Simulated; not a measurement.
# Li: short molecular dynamics

Aim: for Li, follow short trajectories in a supercell.

Method: DFT PBE+D3(BJ), scalar-relativistic, plane waves, PAW.

## 1. Starting point

It takes space group Fm-3m (No. 225, cubic). Conventional cell: a = 4.404 Å, b = 4.404 Å, c = 4.404 Å, α = 90.00°, β = 90.00°, γ = 90.00°. Li (site symmetry m-3m) is surrounded by 12 Li at 3.11 Å.

Structure file:

```xyz
16
Lattice="4.4040 4.4040 -4.4040 -4.4040 -4.4040 -4.4040 -4.4040 4.4040 4.4040" Properties=species:S:1:pos:R:3 pbc="T T T"
Li   -2.2020   -2.2020   -4.4040
Li    0.0000    0.0000   -4.4040
Li    2.2020    2.2020   -4.4040
Li   -2.2020    2.2020   -4.4040
Li   -4.4040   -2.2020   -2.2020
Li   -2.2020    0.0000   -2.2020
Li    0.0000    2.2020   -2.2020
Li    2.2020    4.4040   -2.2020
Li    0.0000    0.0000    0.0000
Li   -4.4040    2.2020   -2.2020
Li   -2.2020    4.4040   -2.2020
Li   -4.4040    0.0000    0.0000
Li   -2.2020    2.2020    0.0000
Li    0.0000    4.4040    0.0000
Li   -4.4040    2.2020    2.2020
Li   -2.2020    4.4040    2.2020
```

The cell is taken as given, not relaxed at this level.

## 2. The perfect supercell on the trajectory's mesh

The input, input.yaml:

```yaml
crystal:
  lattice:
    - [4.404, 4.404, -4.404]
    - [-4.404, -4.404, -4.404]
    - [-4.404, 4.404, 4.404]
  atoms:
    - { symbol: Li, position: [0.25, 0.75, 0.0] }
    - { symbol: Li, position: [0.5, 0.5, 0.0] }
    - { symbol: Li, position: [0.75, 0.25, 0.0] }
    - { symbol: Li, position: [0.75, 0.75, 0.5] }
    - { symbol: Li, position: [0.0, 0.75, 0.25] }
    - { symbol: Li, position: [0.25, 0.5, 0.25] }
    - { symbol: Li, position: [0.5, 0.25, 0.25] }
    - { symbol: Li, position: [0.75, 0.0, 0.25] }
    - { symbol: Li, position: [0.0, 0.0, 0.0] }
    - { symbol: Li, position: [0.5, 0.75, 0.75] }
    - { symbol: Li, position: [0.75, 0.5, 0.75] }
    - { symbol: Li, position: [0.0, 0.5, 0.5] }
    - { symbol: Li, position: [0.25, 0.25, 0.5] }
    - { symbol: Li, position: [0.5, 0.0, 0.5] }
    - { symbol: Li, position: [0.0, 0.25, 0.75] }
    - { symbol: Li, position: [0.25, 0.0, 0.75] }
  symmetry: { detect: false }
basis:
  ecutwfc: 420
kpoints:
  mp_grid: { grid: [2, 2, 2], shift: [0.5, 0.5, 0.5] }
hamiltonian:
  xc: pbe
  dispersion: d3bj
scf:
  occupations: { method: gaussian, width: 0.1 }
output:
  forces: true
  stress: true
  eigenvalues: true
```

Command:

```sh
> dft run input.yaml --threads 4 --pin off --max-ram 5120MiB --backend cpu --events-out ev --progress --plain --runs-dir out
```

Log:

```text
Warning: RAYON_NUM_THREADS=4 ignored (pool sized by the plan → 4); use --threads N
Engine: dft, aarch64-unknown-linux-gnu
Pseudopotentials: kind: paw
Pseudopotential: Li, paw, valence charge 3, recommended cutoff 420 eV (normal), Li.paw
Functional definition: PBE
  parameter kappa = 0.804
  parameter beta = 0.06672455060314922
  exchange = pbe_x(kappa = kappa, mu = beta*pi^2/3)
  correlation = pbe_c(beta = beta)
Crystal: 16 atoms, lattice volume = 341.666 Å³
Basis set: ecut = 420 eV, 6699 PW (Γ), exchange–correlation on 108×108×108 points (8 copies of the dense FFT grid, shifted against one another)
Bands: 40, of which v1, the nominal top of the filled ones, is band 24 counted from 1 (23 counted from 0)
Symmetry: 1 space group operations
k-points: 4 of 8 (time reversal used)
Non-local potential: Li, projectors of the file, l = 0: 3, l = 1: 2, l = 2: 1
PAW form: soft (Blöchl's): semilocal exchange-correlation on the pseudo side does not see the compensation charge
PAW one-centre angular grid: Li, 110 points (default); XC on 64 Gauss nodes
Initial density: superposition of atomic densities (neutral atoms: chi_scale 0, normalization atom), corrected by the library's trained network
Initial wavefunctions: pseudopotential atomic-orbital guess
Functional: x = pbe(κ = 0.804, μ = 0.2195149727645171), c = pbe(β = 0.06672455060314922)
SCF iter   1: F=—  HF=-3277.228454 eV  |F-HF|=—  |Δ(HF+E_count)|=         —  Δρ=2.98e-4  dr2=2.03e-4  ethr=1.77e-3  ⟨swp⟩=11.2  Hψ=900  notcnv=0  defer=4
preconditioner: auto → Kerker (q_TF=auto, 1.967 Å⁻¹)  [metal: Δε(μ)=0.128 eV  Ē_g=3.806 eV  σ=0.100 eV  W_gap=0.48  n_scr=42 (ndim 8)  ℏωp=8.0 eV  f_vac=0.000  D(μ)=15.52/eV (n_scr^D=140)]
SCF iter   2: F=—  HF=-3277.227130 eV  |F-HF|=—  |Δ(HF+E_count)|=   1.32e-3  Δρ=1.87e-4  dr2=8.77e-5  ethr=4.23e-7  ⟨swp⟩=1.8  Hψ=239  notcnv=0  defer=4
SCF iter   3: F=—  HF=-3277.227172 eV  |F-HF|=—  |Δ(HF+E_count)|=   4.18e-5  Δρ=3.18e-5  dr2=2.05e-6  ethr=1.83e-7  ⟨swp⟩=2.0  Hψ=162  notcnv=0  defer=4
SCF iter   4: F=—  HF=-3277.227170 eV  |F-HF|=—  |Δ(HF+E_count)|=   1.77e-6  Δρ=1.27e-5  dr2=5.58e-7  ethr=4.27e-9  ⟨swp⟩=2.0  Hψ=188  notcnv=0  defer=4
iter 5 did not close the SCF: its close was put off for the readings that it lacked (scf_convergence_deferred on its scf_iter line)
SCF iter   5: F=-3277.227171 eV  HF=-3277.227171 eV  |F-HF|=3.31e-9  |Δ(HF+E_count)|=   2.10e-7  Δρ=1.70e-6  dr2=1.26e-8  ethr=1.16e-9  ⟨swp⟩=2.2  Hψ=177  notcnv=0  defer=4
SCF iter   6: F=-3277.227171 eV  HF=-3277.227171 eV  |F-HF|=1.37e-10  |Δ(HF+E_count)|=   4.64e-9  Δρ=3.52e-7  dr2=6.37e-10  ethr=2.63e-11  ⟨swp⟩=6.2  Hψ=600  notcnv=0
SCF 1 converged in 6 iterations: F = -3277.227171 eV  dr2 = 6.37e-10
SCF converged after 6 iterations
Free energy (F): -3277.227171 eV
Harris-Foulkes:  -3277.227171 eV  (|F-HF|=1.37e-10)
Internal energy: -3277.149736 eV  (E = F + TS)
E sigma→0 (E₀):  -3277.188453 eV
Entropy (-TS):   -0.077434 eV (-4.840 meV/atom)
Fermi energy:    0.664916 eV
--- Per-component energies (eV) ---
  E_band       = -1471.435541
  E_kinetic    = 337.016256
  E_local      = -2139.856970  (includes V_loc(G=0)·N_el)
  E_nonlocal   = -532.442108
  E_hartree    = 636.004110
  E_xc         = -159.857052
  E_vxc        = -205.730582  (∫ρ·V_xc dr)
  E_paw        = -336.093352  (= ΣΔE_a)
  E_vpaw       = -202.431126  (= ΣTr[D̂ρ^β])
  E_aug_tail   = 0.000273  (compensation charges beyond the density's cutoff)
  E_ewald      = -1079.352399
  E_disp       = -2.568495  (pairwise vdW)
  E_smearing   = -0.077434  (= −TS)
  E_closure    = -0.000000  (closes the sum)
  Σ components = -3277.227171   (vs F -3277.227171, Δ=0.00e0)
--- Forces (eV/Å), atoms counted from 1 ---
  atom   1  Li    -0.00000054    -0.00000056     0.00000014
  atom   2  Li    -0.00000020     0.00000058    -0.00000033
  atom   3  Li     0.00000121     0.00000096    -0.00000087
  atom   4  Li    -0.00000137     0.00000069     0.00000103
  atom   5  Li    -0.00000011     0.00000097     0.00000032
  atom   6  Li    -0.00000122     0.00000106     0.00000116
  atom   7  Li    -0.00000170     0.00000078     0.00000001
  atom   8  Li    -0.00000056     0.00000075    -0.00000057
  atom   9  Li    -0.00000022    -0.00000125    -0.00000038
  atom  10  Li     0.00000180    -0.00000148    -0.00000171
  atom  11  Li     0.00000062    -0.00000143    -0.00000057
  atom  12  Li     0.00000024    -0.00000099    -0.00000082
  atom  13  Li     0.00000077    -0.00000110    -0.00000135
  atom  14  Li     0.00000011     0.00000167     0.00000047
  atom  15  Li    -0.00000005    -0.00000029     0.00000244
  atom  16  Li     0.00000122    -0.00000037     0.00000103
  max |Σ_I F_I| component: 4.90e-9 eV/Å
--- Stress (GPa, compression-positive) ---
       -2.032132       0.000000      -0.000000
        0.000000      -2.032132      -0.000000
       -0.000000      -0.000000      -2.032132
  P = ⅓ Tr σ = -2.0321 GPa (-20.321 kbar)
--- Band table (eV) ---
  k-point 0: bands = ["-45.7487", "-45.7487", "-45.7487", "-45.7486", "-45.7390", "-45.7390", "-45.7390", "-45.7390", "-45.7390", "-45.7390", "-45.7390", "-45.7390", "-45.7390", "-45.7390", "-45.7390", "-45.7390", "-1.5478", "-1.5478", "-1.5478", "-1.5478", "1.3436", "1.3436", "1.3436", "1.3437", "1.3437", "1.3437", "1.3437", "1.3437", "1.3437", "1.3437", "1.3437", "1.3437", "5.0662", "5.0662", "5.0662", "5.0662", "5.0662", "5.0662", "5.0662", "5.0662"]
  k-point 1: bands = ["-45.7531", "-45.7448", "-45.7448", "-45.7448", "-45.7448", "-45.7414", "-45.7414", "-45.7414", "-45.7414", "-45.7395", "-45.7380", "-45.7380", "-45.7380", "-45.7380", "-45.7366", "-45.7366", "-2.2763", "-0.8000", "-0.8000", "-0.8000", "-0.8000", "0.5395", "0.5395", "0.5395", "0.5395", "0.6674", "2.1386", "2.1386", "2.1386", "2.1386", "2.8314", "2.8314", "4.6216", "4.6216", "4.6216", "4.6216", "4.7259", "4.7259", "4.7259", "4.7259"]
  k-point 2: bands = ["-45.7531", "-45.7448", "-45.7448", "-45.7448", "-45.7448", "-45.7414", "-45.7414", "-45.7414", "-45.7414", "-45.7395", "-45.7380", "-45.7380", "-45.7380", "-45.7380", "-45.7366", "-45.7366", "-2.2763", "-0.8000", "-0.8000", "-0.8000", "-0.8000", "0.5395", "0.5395", "0.5395", "0.5395", "0.6674", "2.1386", "2.1386", "2.1386", "2.1386", "2.8314", "2.8314", "4.6216", "4.6216", "4.6216", "4.6216", "4.7259", "4.7259", "4.7259", "4.7259"]
  k-point 3: bands = ["-45.7531", "-45.7448", "-45.7448", "-45.7448", "-45.7448", "-45.7414", "-45.7414", "-45.7414", "-45.7414", "-45.7395", "-45.7380", "-45.7380", "-45.7380", "-45.7380", "-45.7367", "-45.7366", "-2.2763", "-0.8000", "-0.8000", "-0.8000", "-0.8000", "0.5395", "0.5395", "0.5395", "0.5395", "0.6674", "2.1386", "2.1386", "2.1386", "2.1386", "2.8314", "2.8314", "4.6216", "4.6216", "4.6216", "4.6216", "4.7259", "4.7259", "4.7259", "4.7259"]
```

It took 2.6 s on 4 threads of Arm Neoverse N1, shared host; peak memory 0.58 GiB.

## 3. The perfect supercell under the smearing of the next run

input.yaml: that of step 2 with these lines changed.

```diff
@@ -22,3 +22,2 @@
     - { symbol: Li, position: [0.25, 0.0, 0.75] }
-  symmetry: { detect: false }
 basis:
@@ -31,3 +30,3 @@
 scf:
-  occupations: { method: gaussian, width: 0.1 }
+  occupations: { method: fermi_dirac, width: 0.2241 }
 output:
```

Command:

```sh
> dft run input.yaml --threads 4 --pin off --max-ram 5120MiB --backend cpu --events-out ev --progress --plain --runs-dir out
```

Log:

```text
[... 30 lines left out ...]
SCF 1 converged in 6 iterations: F = -3277.931160 eV  dr2 = 3.98e-10
SCF converged after 6 iterations
Free energy (F): -3277.931160 eV
Harris-Foulkes:  -3277.931160 eV  (|F-HF|=1.99e-9)
Internal energy: -3276.579913 eV  (E = F + TS)
E sigma→0 (E₀):  -3277.255537 eV
Entropy (-TS):   -1.351247 eV (-84.453 meV/atom)
Fermi energy:    0.856075 eV
--- Per-component energies (eV) ---
  E_band       = -1470.723345
  E_kinetic    = 337.665310
  E_local      = -2140.084901  (includes V_loc(G=0)·N_el)
  E_nonlocal   = -532.426073
  E_hartree    = 636.143647
  E_xc         = -159.859657
  E_vxc        = -205.734518  (∫ρ·V_xc dr)
  E_paw        = -336.097618  (= ΣΔE_a)
  E_vpaw       = -202.431323  (= ΣTr[D̂ρ^β])
  E_aug_tail   = 0.000273  (compensation charges beyond the density's cutoff)
  E_ewald      = -1079.352399
  E_disp       = -2.568495  (pairwise vdW)
  E_smearing   = -1.351247  (= −TS)
  E_closure    = 0.000000  (closes the sum)
  Σ components = -3277.931160   (vs F -3277.931160, Δ=0.00e0)
--- Forces (eV/Å), atoms counted from 1 ---
  atom   1  Li    -0.00000000    -0.00000000    -0.00000000
  atom   2  Li     0.00000000     0.00000000     0.00000000
  atom   3  Li     0.00000000    -0.00000000     0.00000000
  atom   4  Li     0.00000000     0.00000000    -0.00000000
  atom   5  Li     0.00000000    -0.00000000     0.00000000
  atom   6  Li     0.00000000    -0.00000000     0.00000000
  atom   7  Li     0.00000000    -0.00000000     0.00000000
  atom   8  Li     0.00000000     0.00000000     0.00000000
  atom   9  Li    -0.00000000     0.00000000    -0.00000000
  atom  10  Li    -0.00000000    -0.00000000    -0.00000000
  atom  11  Li     0.00000000    -0.00000000    -0.00000000
  atom  12  Li    -0.00000000    -0.00000000    -0.00000000
  atom  13  Li     0.00000000     0.00000000     0.00000000
  atom  14  Li     0.00000000    -0.00000000    -0.00000000
  atom  15  Li    -0.00000000    -0.00000000     0.00000000
  atom  16  Li    -0.00000000    -0.00000000    -0.00000000
  max |Σ_I F_I| component: 5.85e-26 eV/Å
--- Stress (GPa, compression-positive) ---
       -1.837578       0.000000       0.000000
       -0.000000      -1.837578       0.000000
       -0.000000      -0.000000      -1.837578
  P = ⅓ Tr σ = -1.8376 GPa (-18.376 kbar)
--- Band table (eV) ---
  k-point 0: bands = ["-45.7443", "-45.7443", "-45.7443", "-45.7443", "-45.7346", "-45.7346", "-45.7346", "-45.7346", "-45.7346", "-45.7346", "-45.7346", "-45.7346", "-45.7346", "-45.7346", "-45.7346", "-45.7346", "-1.5477", "-1.5477", "-1.5477", "-1.5477", "1.3437", "1.3437", "1.3437", "1.3437", "1.3437", "1.3437", "1.3437", "1.3437", "1.3437", "1.3437", "1.3437", "1.3437", "5.0660", "5.0660", "5.0660", "5.0660", "5.0660", "5.0660", "5.0660", "5.0660", "5.0660", "5.0660", "5.0660"]
  k-point 1: bands = ["-45.7487", "-45.7405", "-45.7405", "-45.7405", "-45.7405", "-45.7370", "-45.7370", "-45.7370", "-45.7370", "-45.7351", "-45.7336", "-45.7336", "-45.7336", "-45.7336", "-45.7323", "-45.7323", "-2.2763", "-0.7999", "-0.7999", "-0.7999", "-0.7999", "0.5398", "0.5398", "0.5398", "0.5398", "0.6674", "2.1388", "2.1388", "2.1388", "2.1388", "2.8307", "2.8307", "4.6212", "4.6212", "4.6212", "4.6212", "4.7253", "4.7253", "4.7253", "4.7253", "5.2450", "5.2450", "6.5805"]
```

Run time: 1.6 s. Hardware: 4 threads of Arm Neoverse N1, shared host; peak memory 0.53 GiB.

(Part 1 of 2 ends here.)
